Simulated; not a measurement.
# TiO: relaxation and properties, part 3 of 4

The task, for TiO: find the equilibrium cell and compute bands, density of states and charges.

DFT r2SCAN, scalar-relativistic, plane waves, PAW. Earlier steps stand in the parts before.

## Step 4: Relaxing cell and atoms

input.yaml reads:

```yaml
crystal:
  lattice:
    - [4.6470153126, -2.0646398014, 0.0032304599]
    - [4.6470153126, 2.0646398014, 0.0032304599]
    - [-1.7510140843, 0.0, 5.56252353]
  atoms:
    - { symbol: Ti, position: [0.0, 0.0, 0.5] }
    - { symbol: Ti, position: [0.3410741567, 0.3410741567, 0.1771242904] }
    - { symbol: Ti, position: [0.6589258433, 0.6589258433, 0.8228757096] }
    - { symbol: Ti, position: [0.3550132202, 0.3550132202, 0.6726354409] }
    - { symbol: Ti, position: [0.6449867798, 0.6449867798, 0.3273645591] }
    - { symbol: O, position: [0.1739446105, 0.1739446105, 0.3465858199] }
    - { symbol: O, position: [0.8260553895, 0.8260553895, 0.6534141801] }
    - { symbol: O, position: [0.1762730161, 0.1762730161, 0.8311341294] }
    - { symbol: O, position: [0.8237269839, 0.8237269839, 0.1688658706] }
    - { symbol: O, position: [0.5, 0.5, 0.0] }
basis:
  ecutwfc: 500
kpoints:
  mp_grid: { grid: [10, 10, 6] }
hamiltonian:
  xc: r2scan
scf:
  occupations: { method: gaussian, width: 0.1 }
output:
  forces: true
  stress: true
  eigenvalues: true
relax:
  adjacent_minimum: "off"
  f_tol: 0.005
  max_steps: 80
  cell: { stress_tol: 0.05 }
```

On the command line:

```sh
$ dft run input.yaml --threads 2 --pin off --max-ram 5120MiB --backend cpu --events-out ev --progress --plain --runs-dir out
```

Standard output:

```text
Warning: RAYON_NUM_THREADS=2 ignored (pool sized by the plan → 2); use --threads N
Engine: dft, x86_64-unknown-linux-gnu
Pseudopotentials: kind: paw
Pseudopotential: Ti, paw, valence charge 12, recommended cutoff 500 eV (meta_gga), Ti.paw
Pseudopotential: O, paw, valence charge 6, recommended cutoff 500 eV (meta_gga), O.paw
Functional definition: r2SCAN
  parameter k0 = 0.174
  parameter k1 = 0.065
  parameter a1 = 4.9479
  exchange = r2scan_x(k0 = k0, k1 = k1, a1 = a1)
  correlation = r2scan_c
Crystal: 10 atoms, lattice volume = 106.762 Å³
Basis set: ecut = 500 eV, 2709 PW (Γ), exchange–correlation on 160×160×180 points (64 copies of the dense FFT grid, shifted against one another)
Bands: 55, of which v1, the nominal top of the filled ones, is band 45 counted from 1 (44 counted from 0)
Symmetry: 4 space group operations
Space group: C2/m (ITA 12), of the structure as read, at distance tolerance 4.7e-5 Å
k-points: 172 of 600
Non-local potential: Ti, projectors of the file, l = 0: 3, l = 1: 2, l = 2: 3, l = 3: 1
Non-local potential: O, projectors of the file, l = 0: 2, l = 1: 2, l = 2: 1
PAW form: soft (Blöchl's): semilocal exchange-correlation on the pseudo side does not see the compensation charge
PAW frozen core: Ti, regenerated for the run's functional (the file was generated under x = pbe(κ = 0.804, μ = 0.2195149727645171), c = pbe(β = 0.06672455060314922))
PAW frozen core: O, regenerated for the run's functional (the file was generated under x = pbe(κ = 0.804, μ = 0.2195149727645171), c = pbe(β = 0.06672455060314922))
PAW one-centre angular grid: Ti, 590 points (default); XC on 160 Gauss nodes
PAW one-centre angular grid: O, 302 points (default); XC on 160 Gauss nodes
Initial density: superposition of atomic densities (neutral atoms: chi_scale 0, normalization atom), corrected by the library's trained network
Initial wavefunctions: pseudopotential atomic-orbital guess
Functional: x = r2scan, c = r2scan; τ floored in thin density (d = 2e-4 eV/Å³)
SCF iter   1: F=—  HF=-15379.093228 eV  |F-HF|=—  |Δ(HF+E_count)|=         —  Δρ=2.75e-2  dr2=1.21e0  dr2_τ=5.01e-1  ethr=1.77e-3  ⟨swp⟩=5.1  Hψ=35755  notcnv=0
preconditioner: auto → LDOS  [metal: Δε(μ)=0.012 eV  Ē_g=10.419 eV  σ=0.100 eV  W_gap=0.07  n_scr=36 (ndim 8)  ℏωp=25.4 eV  f_vac=0.023  D(μ)=1.91/eV (n_scr^D=10)  β→1.0]
SCF iter   2: F=—  HF=-15379.885392 eV  |F-HF|=—  |Δ(HF+E_count)|=   7.92e-1  Δρ=4.85e-2  dr2=4.54e0  dr2_τ=1.94e-1  ethr=1.34e-3  ⟨swp⟩=3.5  Hψ=20387  notcnv=0  defer=524  recentre
SCF iter   3: F=—  HF=-15379.355444 eV  |F-HF|=—  |Δ(HF+E_count)|=   5.30e-1  Δρ=9.32e-3  dr2=1.43e-1  dr2_τ=2.47e-3  ethr=1.34e-3  ⟨swp⟩=4.0  Hψ=23690  notcnv=0  defer=526
SCF iter   4: F=—  HF=-15379.341918 eV  |F-HF|=—  |Δ(HF+E_count)|=   1.35e-2  Δρ=1.45e-3  dr2=1.93e-3  dr2_τ=2.09e-4  ethr=1.59e-4  ⟨swp⟩=2.2  Hψ=13109  notcnv=0  defer=482
SCF iter   5: F=—  HF=-15379.341666 eV  |F-HF|=—  |Δ(HF+E_count)|=   2.52e-4  Δρ=3.26e-4  dr2=1.20e-4  dr2_τ=1.34e-5  ethr=2.14e-6  ⟨swp⟩=2.0  Hψ=16054  notcnv=0  defer=482
SCF iter   6: F=—  HF=-15379.341668 eV  |F-HF|=—  |Δ(HF+E_count)|=   2.36e-6  Δρ=1.41e-4  dr2=1.69e-5  dr2_τ=2.53e-6  ethr=1.34e-7  ⟨swp⟩=2.0  Hψ=14333  notcnv=0  defer=482
SCF iter   7: F=—  HF=-15379.341655 eV  |F-HF|=—  |Δ(HF+E_count)|=   1.29e-5  Δρ=5.47e-5  dr2=3.12e-6  dr2_τ=2.40e-7  ethr=1.88e-8  ⟨swp⟩=2.1  Hψ=12579  notcnv=0  defer=483
SCF iter   8: F=—  HF=-15379.341656 eV  |F-HF|=—  |Δ(HF+E_count)|=   6.43e-7  Δρ=1.83e-5  dr2=2.22e-7  dr2_τ=1.92e-8  ethr=3.46e-9  ⟨swp⟩=2.1  Hψ=11921  notcnv=0  defer=483
SCF iter   9: F=-15379.341656 eV  HF=-15379.341656 eV  |F-HF|=7.39e-10  |Δ(HF+E_count)|=   9.38e-8  Δρ=4.78e-6  dr2=1.74e-8  dr2_τ=1.00e-9  ethr=1.11e-10  ⟨swp⟩=12.7  Hψ=38609  notcnv=0
SCF 1 converged in 9 iterations: F = -15379.341656 eV  dr2 = 1.74e-8
relax step   1: F+E_penalty+E_count = -15379.34165616 eV  Δ(F+E_penalty+E_count) = +0.000e0 eV  max|allowed force component| = 3.952e-2 eV/Å  Δτ_max = 0.0000 Å  P = +0.083 GPa  Ω = 106.762 Å³  (9 SCF iters, dr2 threshold 1.00e-7 eV, accepted)
Crystal: 10 atoms, lattice volume = 106.791 Å³
Initial density: handed on by an earlier stage of this run
Initial wavefunctions: those handed on with the density
iter 1 solved again at ethr=6.90e-8 eV; its pass at ethr=3.10e-3 eV (dr2=6.21e-5 eV) is discarded
SCF iter   1: F=—  HF=-15379.341655 eV  |F-HF|=—  |Δ(HF+E_count)|=         —  Δρ=2.28e-4  dr2=6.05e-5  dr2_τ=4.60e-4  ethr=6.90e-8  ⟨swp⟩=2.0  Hψ=41220  notcnv=0
preconditioner: auto → LDOS  [metal: Δε(μ)=0.005 eV  Ē_g=10.110 eV  σ=0.100 eV  W_gap=0.03  n_scr=36 (ndim 8)  ℏωp=25.4 eV  f_vac=0.024  D(μ)=2.23/eV (n_scr^D=14)  β→1.0]
SCF iter   2: F=—  HF=-15379.341786 eV  |F-HF|=—  |Δ(HF+E_count)|=   1.31e-4  Δρ=2.71e-4  dr2=1.79e-4  dr2_τ=5.65e-6  ethr=6.72e-8  ⟨swp⟩=2.0  Hψ=16950  notcnv=0  recentre
SCF iter   3: F=—  HF=-15379.341767 eV  |F-HF|=—  |Δ(HF+E_count)|=   1.87e-5  Δρ=8.38e-5  dr2=1.29e-5  dr2_τ=6.23e-7  ethr=6.72e-8  ⟨swp⟩=2.0  Hψ=12907  notcnv=0
SCF iter   4: F=—  HF=-15379.341766 eV  |F-HF|=—  |Δ(HF+E_count)|=   1.02e-6  Δρ=1.81e-5  dr2=1.52e-7  dr2_τ=3.13e-8  ethr=1.44e-8  ⟨swp⟩=2.0  Hψ=10645  notcnv=0
SCF iter   5: F=-15379.341766 eV  HF=-15379.341766 eV  |F-HF|=3.48e-8  |Δ(HF+E_count)|=   7.39e-8  Δρ=6.84e-6  dr2=4.76e-8  dr2_τ=7.33e-9  ethr=1.08e-10  ⟨swp⟩=5.5  Hψ=32302  notcnv=0
SCF 2 converged in 5 iterations: F = -15379.341766 eV  dr2 = 4.76e-8
relax step   2: F+E_penalty+E_count = -15379.34176601 eV  Δ(F+E_penalty+E_count) = -1.099e-4 eV  max|allowed force component| = 1.917e-2 eV/Å  Δτ_max = 0.0015 Å  P = +0.039 GPa  Ω = 106.791 Å³  energy of the carried Pulay correction = -2.206e-5 eV  (5 SCF iters, dr2 threshold 9.76e-8 eV, accepted)
Crystal: 10 atoms, lattice volume = 106.825 Å³
iter 1 solved again at ethr=8.90e-8 eV; its pass at ethr=3.10e-3 eV (dr2=8.01e-5 eV) is discarded
SCF iter   1: F=—  HF=-15379.341712 eV  |F-HF|=—  |Δ(HF+E_count)|=         —  Δρ=2.31e-4  dr2=7.80e-5  dr2_τ=4.23e-4  ethr=8.90e-8  ⟨swp⟩=2.0  Hψ=41201  notcnv=0
preconditioner: auto → LDOS  [metal: Δε(μ)=0.007 eV  Ē_g=10.107 eV  σ=0.100 eV  W_gap=0.04  n_scr=36 (ndim 8)  ℏωp=25.4 eV  f_vac=0.024  D(μ)=2.22/eV (n_scr^D=14)  β→1.0]
SCF iter   2: F=—  HF=-15379.341859 eV  |F-HF|=—  |Δ(HF+E_count)|=   1.48e-4  Δρ=3.53e-4  dr2=2.98e-4  dr2_τ=9.57e-6  ethr=8.67e-8  ⟨swp⟩=2.0  Hψ=16422  notcnv=0  recentre
SCF iter   3: F=—  HF=-15379.341829 eV  |F-HF|=—  |Δ(HF+E_count)|=   3.03e-5  Δρ=7.68e-5  dr2=1.02e-5  dr2_τ=4.98e-7  ethr=8.67e-8  ⟨swp⟩=2.0  Hψ=12878  notcnv=0
SCF iter   4: F=—  HF=-15379.341803 eV  |F-HF|=—  |Δ(HF+E_count)|=   2.62e-5  Δρ=1.56e-5  dr2=1.24e-7  dr2_τ=2.21e-8  ethr=1.14e-8  ⟨swp⟩=2.0  Hψ=10567  notcnv=0
SCF iter   5: F=—  HF=-15379.341803 eV  |F-HF|=—  |Δ(HF+E_count)|=   5.19e-8  Δρ=5.73e-6  dr2=3.09e-8  dr2_τ=4.70e-9  ethr=3.36e-11  ⟨swp⟩=5.8  Hψ=35076  notcnv=0
SCF iter   6: F=-15379.341803 eV  HF=-15379.341803 eV  |F-HF|=1.66e-9  |Δ(HF+E_count)|=  9.31e-10  Δρ=1.58e-6  dr2=2.80e-9  dr2_τ=2.89e-10  ethr=3.36e-11  ⟨swp⟩=4.1  Hψ=29834  notcnv=0
SCF 3 converged in 6 iterations: F = -15379.341803 eV  dr2 = 2.80e-9
relax step   3: F+E_penalty+E_count = -15379.34180297 eV  Δ(F+E_penalty+E_count) = -3.696e-5 eV  max|allowed force component| = 6.343e-3 eV/Å  Δτ_max = 0.0012 Å  P = -0.014 GPa  Ω = 106.825 Å³  energy of the carried Pulay correction = -4.805e-5 eV  (6 SCF iters, dr2 threshold 3.02e-8 eV, accepted)
Crystal: 10 atoms, lattice volume = 106.816 Å³
iter 1 solved again at ethr=1.74e-8 eV; its pass at ethr=3.10e-3 eV (dr2=1.57e-5 eV) is discarded
SCF iter   1: F=—  HF=-15379.341815 eV  |F-HF|=—  |Δ(HF+E_count)|=         —  Δρ=8.27e-5  dr2=1.51e-5  dr2_τ=3.59e-5  ethr=1.74e-8  ⟨swp⟩=1.1  Hψ=37185  notcnv=0
SCF iter   2: F=—  HF=-15379.341834 eV  |F-HF|=—  |Δ(HF+E_count)|=   1.89e-5  Δρ=1.58e-4  dr2=6.32e-5  dr2_τ=1.95e-6  ethr=1.67e-8  ⟨swp⟩=2.0  Hψ=16410  notcnv=0  recentre
SCF iter   3: F=—  HF=-15379.341827 eV  |F-HF|=—  |Δ(HF+E_count)|=   7.06e-6  Δρ=2.43e-5  dr2=9.49e-7  dr2_τ=5.40e-8  ethr=1.67e-8  ⟨swp⟩=2.0  Hψ=12878  notcnv=0
SCF iter   4: F=—  HF=-15379.341814 eV  |F-HF|=—  |Δ(HF+E_count)|=   1.34e-5  Δρ=6.01e-6  dr2=2.33e-8  dr2_τ=2.69e-9  ethr=1.05e-9  ⟨swp⟩=2.0  Hψ=10450  notcnv=0
SCF iter   5: F=—  HF=-15379.341814 eV  |F-HF|=—  |Δ(HF+E_count)|=   9.77e-9  Δρ=2.25e-6  dr2=5.95e-9  dr2_τ=7.32e-10  ethr=2.59e-11  ⟨swp⟩=2.0  Hψ=14931  notcnv=0
SCF iter   6: F=-15379.341814 eV  HF=-15379.341814 eV  |F-HF|=5.78e-10  |Δ(HF+E_count)|=  2.91e-10  Δρ=7.14e-7  dr2=7.63e-10  dr2_τ=6.17e-11  ethr=2.79e-12  ⟨swp⟩=4.3  Hψ=29265  notcnv=0
SCF 4 converged in 6 iterations: F = -15379.341814 eV  dr2 = 7.63e-10
relax step   4: F+E_penalty+E_count = -15379.34181364 eV  Δ(F+E_penalty+E_count) = -1.067e-5 eV  max|allowed force component| = 2.024e-3 eV/Å  Δτ_max = 0.0004 Å  P = +0.004 GPa  Ω = 106.816 Å³  energy of the carried Pulay correction = -4.150e-5 eV  (6 SCF iters, dr2 threshold 2.51e-9 eV, accepted)
Initial wavefunctions: pseudopotential atomic-orbital guess (no wavefunctions were taken with the density)
iter 1 solved again at ethr=1.80e-7 eV; its pass at ethr=3.10e-3 eV (dr2=1.62e-4 eV) is discarded
SCF iter   1: F=—  HF=-15379.341868 eV  |F-HF|=—  |Δ(HF+E_count)|=         —  Δρ=2.56e-6  dr2=4.52e-9  dr2_τ=2.80e-9  ethr=1.80e-7  ⟨swp⟩=4.4  Hψ=60416  notcnv=0
eigensolver tolerance schedule: the retry pair's looser diagonalisation over-reported the residual by 35888.64 of it (diagonalisation noise at an unbounded share of the residual, at the tolerance the schedule requests for it); recorded, not acted on — ethr = c·dr2/N_el stays at c = 1.0e-1
preconditioner: auto → LDOS  [metal: Δε(μ)=0.007 eV  Ē_g=10.108 eV  σ=0.100 eV  W_gap=0.04  n_scr=36 (ndim 8)  ℏωp=25.4 eV  f_vac=0.024  D(μ)=2.22/eV (n_scr^D=14)  β→1.0]
SCF iter   2: F=—  HF=-15379.341852 eV  |F-HF|=—  |Δ(HF+E_count)|=   1.53e-5  Δρ=3.69e-6  dr2=2.83e-8  dr2_τ=9.37e-10  ethr=5.02e-12  ⟨swp⟩=4.2  Hψ=23651  notcnv=0
SCF iter   3: F=—  HF=-15379.341852 eV  |F-HF|=—  |Δ(HF+E_count)|=   3.34e-9  Δρ=9.96e-7  dr2=1.04e-9  dr2_τ=6.97e-11  ethr=5.02e-12  ⟨swp⟩=2.0  Hψ=13842  notcnv=0
SCF iter   4: F=—  HF=-15379.341852 eV  |F-HF|=—  |Δ(HF+E_count)|=  1.36e-10  Δρ=5.98e-7  dr2=5.98e-10  dr2_τ=2.17e-11  ethr=1.15e-12  ⟨swp⟩=2.1  Hψ=12492  notcnv=0
SCF iter   5: F=—  HF=-15379.341852 eV  |F-HF|=—  |Δ(HF+E_count)|=  3.27e-11  Δρ=3.24e-7  dr2=1.51e-10  dr2_τ=1.02e-11  ethr=1.00e-12  ⟨swp⟩=2.0  Hψ=10677  notcnv=0
SCF iter   6: F=-15379.341852 eV  HF=-15379.341852 eV  |F-HF|=1.09e-11  |Δ(HF+E_count)|=  1.27e-11  Δρ=5.54e-8  dr2=4.00e-12  dr2_τ=3.25e-13  ethr=1.00e-12  ⟨swp⟩=6.9  Hψ=33168  notcnv=0
SCF 5 converged in 6 iterations: F = -15379.341852 eV  dr2 = 4.00e-12
relax step   5: F+E_penalty+E_count = -15379.34185246 eV  Δ(F+E_penalty+E_count) = -3.882e-5 eV  max|allowed force component| = 2.026e-3 eV/Å  Δτ_max = 0.0000 Å  P = +0.004 GPa  Ω = 106.816 Å³  stress off target by 1.08e-2 GPa  SCF on the basis re-selected at this cell (its energy is not comparable with the rows above)  (6 SCF iters)
basis re-selected at this cell: Δ(F+E_penalty+E_count) = -3.882e-5 eV, ΔP = -0.000 GPa vs the last step (what re-selecting the basis moved, of the pressure what is left beyond the Pulay correction that the steps carried, after the strain that the cell walked since its last selection, with what the two solves' SCF thresholds leave and, on support functions, any second-order correction that the steps lacked; it is no measure of the basis error at this ecutwfc). This SCF's stress stands 1.08e-2 GPa from its target on what of the cell is left free (relax.cell.stress_tol is 5.00e-2 GPa) and its largest allowed force component is 2.03e-3 eV/Å (relax.f_tol is 5.00e-3 eV/Å): within both
SCF converged after 6 iterations
Free energy (F): -15379.341852 eV
Harris-Foulkes:  -15379.341852 eV  (|F-HF|=1.09e-11)
Internal energy: -15379.330759 eV  (E = F + TS)
E sigma→0 (E₀):  -15379.336306 eV
Entropy (-TS):   -0.011093 eV (-1.109 meV/atom)
Fermi energy:    14.893129 eV
--- Per-component energies (eV) ---
  E_band       = -753.149412
  E_kinetic    = 2262.314290
  E_local      = -5364.314740  (includes V_loc(G=0)·N_el)
  E_nonlocal   = 271.756761
  E_hartree    = 2143.376933
  E_xc         = -839.719953
  E_vxc        = -1203.324817  (∫ρ·V_xc dr)
  E_paw        = -6084.520986  (= ΣΔE_a)
  E_vpaw       = -1085.856934  (= ΣTr[D̂ρ^β])
  E_aug_tail   = 0.005642  (compensation charges beyond the density's cutoff)
  E_vtau       = 79.516519  (kinetic-family band-sum trace: ∫τ·v_τ [+ j·A + Jᵃ·Aᵃ] dr)
  E_ewald      = -7766.801716
  E_core_change = -1.426990  (= ΣΔE_core)
  E_smearing   = -0.011093  (= −TS)
  E_closure    = -0.000000  (closes the sum)
  Σ components = -15379.341852   (vs F -15379.341852, Δ=0.00e0)
--- Forces (eV/Å), atoms counted from 1 ---
  atom   1  Ti     0.00000000     0.00000000    -0.00000000
  atom   2  Ti     0.00202577     0.00000000    -0.00119003
  atom   3  Ti    -0.00202577     0.00000000     0.00119003
  atom   4  Ti     0.00022101     0.00000000     0.00039602
  atom   5  Ti    -0.00022101     0.00000000    -0.00039602
  atom   6  O     -0.00081468     0.00000000    -0.00005218
  atom   7  O      0.00081468     0.00000000     0.00005218
  atom   8  O     -0.00031563     0.00000000     0.00029602
  atom   9  O      0.00031563     0.00000000    -0.00029602
  atom  10  O     -0.00000000     0.00000000     0.00000000
  max |Σ_I F_I| component: 1.63e-19 eV/Å
--- Stress (GPa, compression-positive) ---
        0.001638       0.000000      -0.003773
        0.000000       0.001616      -0.000000
       -0.003773      -0.000000       0.009267
  P = ⅓ Tr σ = 0.0042 GPa (0.042 kbar)
--- Band table (eV; the first three rows and the last of 172) ---
  k-point 0: bands = ["-45.3283", "-45.2736", "-45.1567", "-45.1561", "-44.5109", "-21.0145", "-20.8022", "-20.7327", "-20.6318", "-20.6227", "-20.5862", "-20.5488", "-20.5295", "-20.4269", "-20.2526", "-20.2145", "-20.0184", "-19.9505", "-19.8788", "-19.3420", "-7.7688", "-6.9493", "-6.9083", "-6.7349", "-6.3499", "6.8827", "7.0509", "7.0905", "7.1921", "7.2921", "7.5725", "8.0272", "8.4305", "8.5572", "8.7304", "8.8872", "9.1888", "9.6633", "9.8292", "9.9855", "11.5800", "12.8336", "14.1747", "14.2557", "14.2789", "14.9240", "15.4036", "15.5386", "15.8068", "15.8359", "16.3329", "16.6165", "16.7022", "16.8197", "16.8796"]
  k-point 1: bands = ["-45.3246", "-45.2765", "-45.1605", "-45.1531", "-44.5109", "-20.9906", "-20.7906", "-20.7306", "-20.6408", "-20.6291", "-20.5823", "-20.5482", "-20.5104", "-20.4459", "-20.2529", "-20.2280", "-20.0281", "-19.9600", "-19.8774", "-19.3421", "-7.7146", "-6.9880", "-6.8812", "-6.7561", "-6.3734", "6.9613", "7.0916", "7.1374", "7.2160", "7.3956", "7.6033", "8.0389", "8.2495", "8.6298", "8.6998", "8.9299", "9.0806", "9.6228", "9.7372", "9.7679", "11.7266", "12.9842", "14.1222", "14.3027", "14.3283", "14.9454", "15.3926", "15.4576", "15.6975", "15.8737", "16.3954", "16.4982", "16.7256", "16.8025", "16.9111"]
  k-point 2: bands = ["-45.3149", "-45.2848", "-45.1637", "-45.1516", "-44.5108", "-20.9284", "-20.7887", "-20.7260", "-20.6408", "-20.6343", "-20.5755", "-20.5477", "-20.5003", "-20.4621", "-20.2859", "-20.2349", "-20.0463", "-19.9784", "-19.8750", "-19.3424", "-7.5775", "-7.0790", "-6.8504", "-6.7895", "-6.4208", "7.1186", "7.1960", "7.2723", "7.2751", "7.5533", "7.7741", "8.0256", "8.0590", "8.4011", "8.7354", "8.9209", "9.1243", "9.2476", "9.4993", "9.6123", "11.9216", "13.3100", "14.1186", "14.3311", "14.3645", "15.0403", "15.2496", "15.3452", "15.6306", "15.9998", "16.1696", "16.5146", "16.5988", "16.8820", "17.0808"]
  k-point 171: bands = ["-45.3019", "-45.2722", "-45.1807", "-45.1591", "-44.5125", "-20.8521", "-20.7634", "-20.7338", "-20.7228", "-20.6870", "-20.5305", "-20.5295", "-20.5026", "-20.3795", "-20.3422", "-20.1506", "-20.1325", "-19.9756", "-19.9326", "-19.3421", "-7.2241", "-7.1650", "-7.0606", "-6.7523", "-6.4878", "6.6249", "6.9609", "7.4442", "7.4495", "7.4732", "7.7071", "8.2001", "8.3381", "8.6885", "8.9391", "9.0468", "9.2166", "9.3124", "9.4111", "9.4804", "11.8110", "13.2898", "13.3148", "13.9063", "14.0825", "14.5045", "14.8823", "15.5839", "15.5867", "16.6295", "16.8007", "16.8197", "16.8596", "16.8960", "17.1929"]
--- Relaxed structure (4 steps of the walk, 4 accepted, 1 SCFs on fresh bases) ---
  F+E_penalty+E_count = -15379.34185246 eV   max|allowed force component| = 2.026e-3 eV/Å   (the final SCF, on the basis selected at the relaxed cell)
  cell:  # Å, volume = 106.8164 Å³
    - [4.647950376068122, -2.064639672939586, 0.004239479767045197]
    - [4.647950376068122, 2.064639672939586, 0.0042394797670451964]
    - [-1.750159554225032, -3.005840677451632e-19, 5.563877240295491]
  atoms:
    - { symbol: Ti, position: [1.3877787807814457e-17, 1.3877787807814457e-17, 0.49999999999999994] }
    - { symbol: Ti, position: [0.3412079354454167, 0.3412079354454167, 0.177237143174425] }
    - { symbol: Ti, position: [0.6587920645545833, 0.6587920645545833, 0.8227628568255748] }
    - { symbol: Ti, position: [0.3549984939384826, 0.3549984939384826, 0.6721870108794451] }
    - { symbol: Ti, position: [0.6450015060615174, 0.6450015060615174, 0.3278129891205549] }
    - { symbol: O, position: [0.17416541828489063, 0.17416541828489063, 0.34677235754985386] }
    - { symbol: O, position: [0.8258345817151095, 0.8258345817151095, 0.6532276424501461] }
    - { symbol: O, position: [0.17643554300220354, 0.17643554300220354, 0.8308740579066735] }
    - { symbol: O, position: [0.8235644569977966, 0.8235644569977966, 0.16912594209332638] }
    - { symbol: O, position: [0.49999999999999994, 0.49999999999999994, -2.168404344971009e-19] }
```

Wall time 11 min (2 threads of Intel Xeon at 2.50GHz (Skylake/Cascade Lake), shared host); peak memory 1.3 GiB.

The steps of the relaxation:

```csv
step,energy from step 1 (eV/cell),largest force component (eV/Å),pressure (GPa),volume (Å³)
1,0.0000,0.0395,0.08,106.76
2,-0.0001,0.0192,0.04,106.79
3,-0.0001,0.0063,-0.01,106.83
4,-0.0002,0.0020,0.00,106.82
5,-0.0002,0.0020,0.00,106.82
```

Step 1 is the start. Step 5 repeats the geometry before it on a plane-wave basis chosen anew for that cell, so its energy need not be comparable with the rows above.

Lengths and angles in the start's conventional setting:

|  | before | after | change |
| --- | --- | --- | --- |
| a (Å) | 9.294 | 9.296 | 0.0 % |
| b (Å) | 4.129 | 4.129 | 0.0 % |
| c (Å) | 5.832 | 5.833 | 0.0 % |
| β (°) | 107.43 | 107.41 | 0.0 % |
| volume (Å³/atom) | 10.68 | 10.68 | +0.1 % |
| shortest distance (Å) | 1.980 | 1.983 | +0.1 % |
| space group (0.01 Å) | C2/m | C2/m | same |

The run keeps the 4 symmetry operations of the start, so it could not have lowered the symmetry.

(Continued in part 4 of 4.)
